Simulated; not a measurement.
# WCl6: bonding charge in real space, part 3 of 3

Aim: see in WCl6 how the density differs from that of free atoms, which states sit where, where a hole goes, how the functional moves the density and how compression changes the bonding charge. The geometry is as listed and is not relaxed.

DFT r2SCAN, scalar-relativistic, plane waves, PAW. The steps go on from the part before.

## (6) The same cell with LDA

input.yaml

```yaml
crystal:
  lattice:
    - [-3.044, 5.2723626582, 0.0]
    - [-6.088, 0.0, 0.0]
    - [-3.044, 1.7574542194, 5.56]
  atoms:
    - { symbol: W, position: [0.0, 0.0, 0.0] }
    - { symbol: Cl, position: [0.215, 0.625, 0.24] }
    - { symbol: Cl, position: [0.92, 0.215, 0.24] }
    - { symbol: Cl, position: [0.625, 0.92, 0.24] }
    - { symbol: Cl, position: [0.785, 0.375, 0.76] }
    - { symbol: Cl, position: [0.08, 0.785, 0.76] }
    - { symbol: Cl, position: [0.375, 0.08, 0.76] }
basis:
  ecutwfc: 420
  fft_grid_basis: typed
kpoints:
  mp_grid: { grid: [6, 6, 6] }
hamiltonian:
  xc: lda
scf:
  occupations: { method: gaussian, width: 0.05 }
output:
  forces: true
  stress: true
  eigenvalues: true
  bader: true
  write_density: true
  volumetric_format: npy
```

On the command line:

```bash
> dft run input.yaml --threads 2 --pin off --max-ram 4096MiB --backend cpu --events-out ev --progress --plain --runs-dir out
```

The log of the run:

```text
Warning: RAYON_NUM_THREADS=2 ignored (pool sized by the plan → 2); use --threads N
Engine: dft, aarch64-unknown-linux-gnu
Pseudopotentials: kind: paw
Pseudopotential: W, paw, valence charge 14, recommended cutoff 420 eV (normal), W.paw
Pseudopotential: Cl, paw, valence charge 7, recommended cutoff 420 eV (normal), Cl.paw
Functional definition: SPW92
  exchange = slater_x
  correlation = pw_c
Crystal: 7 atoms, lattice volume = 178.466 Å³
Basis set: ecut = 420 eV, 3457 PW (Γ)
Bands: 35, of which v1, the nominal top of the filled ones, is band 28 counted from 1 (27 counted from 0)
Symmetry: 6 space group operations
Space group: R-3 (ITA 148), of the structure as read, at distance tolerance 5.6e-5 Å
k-points: 40 of 216
Non-local potential: W, projectors of the file, l = 0: 3, l = 1: 2, l = 2: 2, l = 3: 1
Non-local potential: Cl, projectors of the file, l = 0: 2, l = 1: 2, l = 2: 2
PAW form: soft (Blöchl's): semilocal exchange-correlation on the pseudo side does not see the compensation charge
PAW frozen core: W, regenerated for the run's functional, and the local potential with it (the file was generated under x = pbe(κ = 0.804, μ = 0.2195149727645171), c = pbe(β = 0.06672455060314922))
PAW frozen core: Cl, regenerated for the run's functional, and the local potential with it (the file was generated under x = pbe(κ = 0.804, μ = 0.2195149727645171), c = pbe(β = 0.06672455060314922))
PAW one-centre angular grid: W, 590 points (default); XC on 64 Gauss nodes
PAW one-centre angular grid: Cl, 110 points (default); XC on 64 Gauss nodes
Initial density: superposition of atomic densities (neutral atoms: chi_scale 0, normalization atom), corrected by the library's trained network
Initial wavefunctions: pseudopotential atomic-orbital guess
Functional: x = slater, c = lda
SCF iter   1: F=—  HF=-16399.841464 eV  |F-HF|=—  |Δ(HF+E_count)|=         —  Δρ=8.35e-3  dr2=2.08e-1  ethr=1.77e-3  ⟨swp⟩=7.3  Hψ=6464  notcnv=0
preconditioner: auto → Resta (q_TF=auto, 2.249 Å⁻¹)  ε∞=4.8  [insulator: Δε(μ)=1.526 eV  Ē_g=9.879 eV  σ=0.050 eV  W_gap=1.00  n_scr=32 (ndim 8)  ℏωp=19.3 eV  f_vac=0.058  D(μ)=0.00/eV (n_scr^D=0)  ε∞_Penn≈4.8]
SCF iter   2: F=—  HF=-16399.811587 eV  |F-HF|=—  |Δ(HF+E_count)|=   2.99e-2  Δρ=3.79e-3  dr2=4.12e-2  ethr=3.71e-4  ⟨swp⟩=3.0  Hψ=2570  notcnv=0  defer=76
SCF iter   3: F=—  HF=-16399.805418 eV  |F-HF|=—  |Δ(HF+E_count)|=   6.17e-3  Δρ=2.14e-3  dr2=5.93e-3  ethr=7.35e-5  ⟨swp⟩=2.0  Hψ=2239  notcnv=0  defer=39
automatic band count: iteration 3 solves 34 bands in place of 35: the levels show a gap, and the empty bands left out lie too high to hold charge; the band table lists the bands solved (type scf.n_extra_bands for more)
SCF iter   4: F=—  HF=-16399.804242 eV  |F-HF|=—  |Δ(HF+E_count)|=   1.18e-3  Δρ=2.57e-4  dr2=1.47e-4  ethr=1.06e-5  ⟨swp⟩=2.0  Hψ=2280  notcnv=0  defer=39
SCF iter   5: F=—  HF=-16399.804278 eV  |F-HF|=—  |Δ(HF+E_count)|=   3.60e-5  Δρ=4.60e-5  dr2=4.98e-6  ethr=2.63e-7  ⟨swp⟩=2.0  Hψ=2047  notcnv=0  defer=39
SCF iter   6: F=—  HF=-16399.804323 eV  |F-HF|=—  |Δ(HF+E_count)|=   4.58e-5  Δρ=1.00e-5  dr2=2.10e-7  ethr=8.89e-9  ⟨swp⟩=3.0  Hψ=2299  notcnv=0  defer=39
SCF iter   7: F=-16399.804324 eV  HF=-16399.804324 eV  |F-HF|=5.26e-9  |Δ(HF+E_count)|=   1.94e-7  Δρ=2.17e-6  dr2=1.23e-8  ethr=1.79e-10  ⟨swp⟩=10.2  Hψ=5422  notcnv=0
SCF 1 converged in 7 iterations: F = -16399.804324 eV  dr2 = 1.23e-8
SCF converged after 7 iterations
Free energy (F): -16399.804324 eV
Harris-Foulkes:  -16399.804324 eV  (|F-HF|=5.26e-9)
Internal energy: -16399.804324 eV  (E = F + TS)
E sigma→0 (E₀):  -16399.804324 eV
Fermi energy:    3.047012 eV
--- Per-component energies (eV) ---
  E_band       = -498.059591
  E_kinetic    = 1414.697716
  E_local      = -3591.146035  (includes V_loc(G=0)·N_el)
  E_nonlocal   = 186.171036
  E_hartree    = 1285.978377
  E_xc         = -896.873070
  E_vxc        = -962.707080  (∫ρ·V_xc dr)
  E_paw        = -12059.285593  (= ΣΔE_a)
  E_vpaw       = -117.032914  (= ΣTr[D̂ρ^β])
  E_aug_tail   = 0.000553  (compensation charges beyond the density's cutoff)
  E_ewald      = -2740.773412
  E_core_change = 1.426103  (= ΣΔE_core)
  E_smearing   = -0.000000  (= −TS)
  E_closure    = 0.000000  (closes the sum)
  Σ components = -16399.804324   (vs F -16399.804324, Δ=0.00e0)
--- Forces (eV/Å), atoms counted from 1 ---
  atom   1  W      0.00000000     0.00000000     0.00000000
  atom   2  Cl     0.49633966     0.87707309     0.36647281
  atom   3  Cl    -1.00773740    -0.00869379     0.36647281
  atom   4  Cl     0.51139774    -0.86837930     0.36647281
  atom   5  Cl    -0.49633966    -0.87707309    -0.36647281
  atom   6  Cl     1.00773740     0.00869379    -0.36647281
  atom   7  Cl    -0.51139774     0.86837930    -0.36647281
  max |Σ_I F_I| component: 1.11e-16 eV/Å
--- Stress (GPa, compression-positive) ---
        3.575887       0.000000      -0.000000
       -0.000000       3.575887      -0.000000
       -0.000000      -0.000000       1.291465
  P = ⅓ Tr σ = 2.8144 GPa (28.144 kbar)
--- Band table (eV; the first three rows and the last of 40) ---
  k-point 0: bands = ["-72.4259", "-36.6492", "-36.6318", "-36.6318", "-12.4815", "-11.4057", "-11.4057", "-11.1311", "-10.9702", "-10.9702", "-2.4698", "-1.9029", "-1.9029", "-1.8712", "-1.4377", "-1.4377", "-0.5809", "-0.5809", "-0.4761", "0.7720", "1.3471", "1.4853", "1.4853", "1.8993", "1.8993", "2.0166", "2.0252", "2.0252", "3.8991", "4.2386", "4.2386", "8.1790", "8.1790", "9.2176"]
  k-point 1: bands = ["-72.4259", "-36.6492", "-36.6318", "-36.6318", "-12.4370", "-11.3962", "-11.3962", "-11.1997", "-10.9813", "-10.9813", "-2.3507", "-1.9056", "-1.9056", "-1.8541", "-1.4613", "-1.4613", "-0.4535", "-0.4535", "-0.4097", "0.7032", "1.2671", "1.2671", "1.3972", "1.6717", "1.9510", "1.9510", "2.0472", "2.0472", "4.0300", "4.2884", "4.2884", "8.1066", "8.1066", "9.5234"]
  k-point 2: bands = ["-72.4259", "-36.6492", "-36.6318", "-36.6318", "-12.3312", "-11.3756", "-11.3756", "-11.3526", "-11.0051", "-11.0051", "-2.2268", "-1.9723", "-1.9723", "-1.6038", "-1.3534", "-1.3534", "-0.3300", "-0.3300", "-0.3100", "0.6118", "0.9037", "1.0300", "1.0300", "1.5608", "1.9264", "1.9264", "2.0632", "2.0632", "4.1974", "4.3756", "4.3756", "7.9775", "7.9775", "10.2279"]
  k-point 39: bands = ["-72.4259", "-36.6492", "-36.6319", "-36.6319", "-12.1919", "-11.4661", "-11.3965", "-11.2335", "-11.1276", "-11.0803", "-2.1115", "-2.0900", "-1.8788", "-1.5533", "-1.4676", "-1.2635", "-0.4948", "-0.2886", "-0.1363", "0.6260", "1.0337", "1.1476", "1.2254", "1.4218", "1.5020", "1.9123", "2.0168", "2.1739", "4.1644", "4.2410", "4.4845", "7.8767", "8.1246", "10.7710"]
--- Bader charges: 7 sites ---
  site symbol  charge [e]  shift [e]
     0      W      2.3014     0.0047
     1     Cl     -0.3836     0.0008
     2     Cl     -0.3836     0.0008
     3     Cl     -0.3836     0.0008
     4     Cl     -0.3836     0.0008
     5     Cl     -0.3836     0.0008
     6     Cl     -0.3836     0.0008
  estimated error of the sums over rays = 8.7e-4 e
```

Run time: 36 s. Hardware: 2 threads of Arm Neoverse V2, shared host; peak memory 0.5 GiB.

Density with LDA less that of the base run, valid outside the PAW spheres.

The difference in a lattice plane of the grid's cell (edges 6.09 and 6.09 Å, at 0.240 of the third edge), which holds Cl.

Ten even steps from ' ' (-19.63 × 10⁻³ e/Å³) to '@' (83.83 × 10⁻³ e/Å³):
```
::::::::::::::::::::..    ==##%%++..  ..::----::
::::::::::::::::::::....  ::**@@%%==    ..::----
::..........::::::::::....  ..==++--    ..::::::
..          ....::::::::....            ..::::::
..            ......::::::......        ..::::::
..    ::++==..    ....::::::..............::::::
..    --%%@@**..  ......::::::::........::::::::
....  ..++%%%%==..  ....::::::::::::::::::::::::
::....    --==--..  ....::::::::::::::::::::::::
::::....      ..    ....::::::::::::::::::::::::
::::::......      ......::::::::..............::
..::::::..............::::::::::......  ........
....::::::::::....::::::::::::::....          ..
  ....::::::::::::::::::::::::::....    ::----..
..  ....::::::::::::::::::::::::....    --##%%++
--    ....::::::::::::......::::::....  ::**@@%%
--    ....::::::::..............::::..    ..++**
..    ....::::::::......      ....::::....    ..
      ....::::::::....            ..::::::..    
..........::::::::....    ::==--    ..::::::::..
```
Columns run along the first of these edges and rows up along the second, over one cell in 24 and 20 even steps from the bottom left corner. Atoms in the plane (fractional): Cl at (0.21, 0.62), Cl at (0.92, 0.21), Cl at (0.62, 0.92).

**What differs between the two levels of theory?**

LDA has more density at the edge of the W core regions (up to 0.03 e/Å³) and less at the edge of the Cl core regions (by 0.03 e/Å³). Bader charges are W +2.55 and Cl −0.42 e with r2SCAN and W +2.30 and Cl −0.38 e with LDA. The gap on the mesh is 2.05 eV with r2SCAN and 1.71 eV with LDA.

## (7) The cell at 94 % of its volume

Fractional coordinates and the k mesh are kept.

input.yaml

```yaml
crystal:
  lattice:
    - [-2.9818601149, 5.1647332201, 0.0]
    - [-5.9637202299, 0.0, 0.0]
    - [-2.9818601149, 1.72157774, 5.4464987645]
  atoms:
    - { symbol: W, position: [0.0, 0.0, 0.0] }
    - { symbol: Cl, position: [0.215, 0.625, 0.24] }
    - { symbol: Cl, position: [0.92, 0.215, 0.24] }
    - { symbol: Cl, position: [0.625, 0.92, 0.24] }
    - { symbol: Cl, position: [0.785, 0.375, 0.76] }
    - { symbol: Cl, position: [0.08, 0.785, 0.76] }
    - { symbol: Cl, position: [0.375, 0.08, 0.76] }
basis:
  ecutwfc: 500
  fft_grid_basis: typed
kpoints:
  mp_grid: { grid: [6, 6, 6] }
hamiltonian:
  xc: r2scan
scf:
  occupations: { method: gaussian, width: 0.05 }
output:
  forces: true
  stress: true
  eigenvalues: true
  bader: true
  write_density: true
  volumetric_format: npy
  elf: true
```

On the command line:

```bash
> dft run input.yaml --threads 2 --pin off --max-ram 4096MiB --backend cpu --events-out ev --progress --plain --runs-dir out
```

The log of the run, cut to the lines that bear on the results:

```text
Warning: RAYON_NUM_THREADS=2 ignored (pool sized by the plan → 2); use --threads N
[...]
[... 4 set-up lines as earlier in the session ...]
[...]
Crystal: 7 atoms, lattice volume = 167.758 Å³
[...]
       -0.000000      12.882964       0.000000
       -0.000000       0.000000      11.007207
  P = ⅓ Tr σ = 12.2577 GPa (122.577 kbar)
--- Band table (eV; the first three rows and the last of 40) ---
[...]
--- Bader charges: 7 sites ---
  site symbol  charge [e]  shift [e]
     0      W      2.5612     0.0024
     1     Cl     -0.4269     0.0004
     2     Cl     -0.4269     0.0004
     3     Cl     -0.4269     0.0004
     4     Cl     -0.4269     0.0004
     5     Cl     -0.4269     0.0004
     6     Cl     -0.4268     0.0004
  estimated error of the sums over rays = 2.2e-4 e
```

It took 46 s on 2 threads of Arm Neoverse V2, shared host; peak memory 0.93 GiB.

Deformation density at this volume.

Deformation density in a lattice plane of the grid's cell (edges 5.96 and 5.96 Å, at 0.240 of the third edge), which holds Cl.

Ten even steps from '0' (-92.62 × 10⁻³ e/Å³) to '9' (102.54 × 10⁻³ e/Å³):
```
444444444444541137984213
344444444444441025896312
466654444444455544687433
689865544444445665666544
699865554444445555555445
677643555544444455544444
566421366544444444444444
455541046554444444444444
445565335554444444444444
444556654444444444444444
444455554444444444444444
444444444444444445554444
444444444444444445555544
544444444444444445566445
655444444444444444555203
565544444444444444565301
455544444445544444567643
655544444455555554457997
865544444445665566545799
765444444445665468753346
```
Columns run along the first of these edges and rows up along the second, over one cell in 24 and 20 even steps from the bottom left corner. Atoms in the plane (fractional): Cl at (0.21, 0.63), Cl at (0.92, 0.21), Cl at (0.62, 0.92).

**Describe the bonding charge.**

- Cl–W (2.19 Å): Δρ is +0.15 e/Å³ at the midpoint.
- Outside the cores the largest gain is 0.23 e/Å³, at the edge of the Cl core regions, and the largest loss 0.16 e/Å³, at the edge of the W core regions.
- The rearranged charge, half the integral of |Δρ|, is about 0.18 e an atom.
- Bader charges: W +2.56 and Cl −0.43 e.

## (8) Results

The summary covers parts 1 to 3.

| quantity | value |
| --- | --- |
| gap on the mesh | 2.05 eV |
| pressure | 5.9 GPa |
| Bader charges | W +2.55, Cl -0.42 e |
| the top of the valence band | Cl 3p (over 95 %) |
| the bottom of the conduction band | W 5d (60 %) and Cl 3p (40 %) |
| with LDA | gap 1.71 eV, 2.8 GPa, 36 s against 46 s |
| at 94 % volume | 12.3 GPa, gap 2.12 eV, Bader W +2.56, Cl -0.43 e |

What this shows: Cl–W (2.24 Å): Δρ is +0.15 e/Å³ at the midpoint. Outside the cores the largest gain is 0.21 e/Å³, at the edge of the Cl core regions, and the largest loss 0.16 e/Å³, at the edge of the W core regions. In space (atomic cells sized by Bader volumes, not orbital character) the change of density that the hole brings, screening included, divides as Cl over 95 % and W little; this need not match the band edge's orbital character. LDA has more density at the edge of the W core regions (up to 0.03 e/Å³) and less at the edge of the Cl core regions (by 0.03 e/Å³). Cl–W goes from 2.24 to 2.19 Å with the volume, and the deformation density at its midpoint stays at +0.15 e/Å³. Spin-orbit coupling is left out, which matters for the bands of W.

These are semilocal Kohn-Sham gaps, which aren't the measured quantity. Such gaps usually fall short of the measured ones.
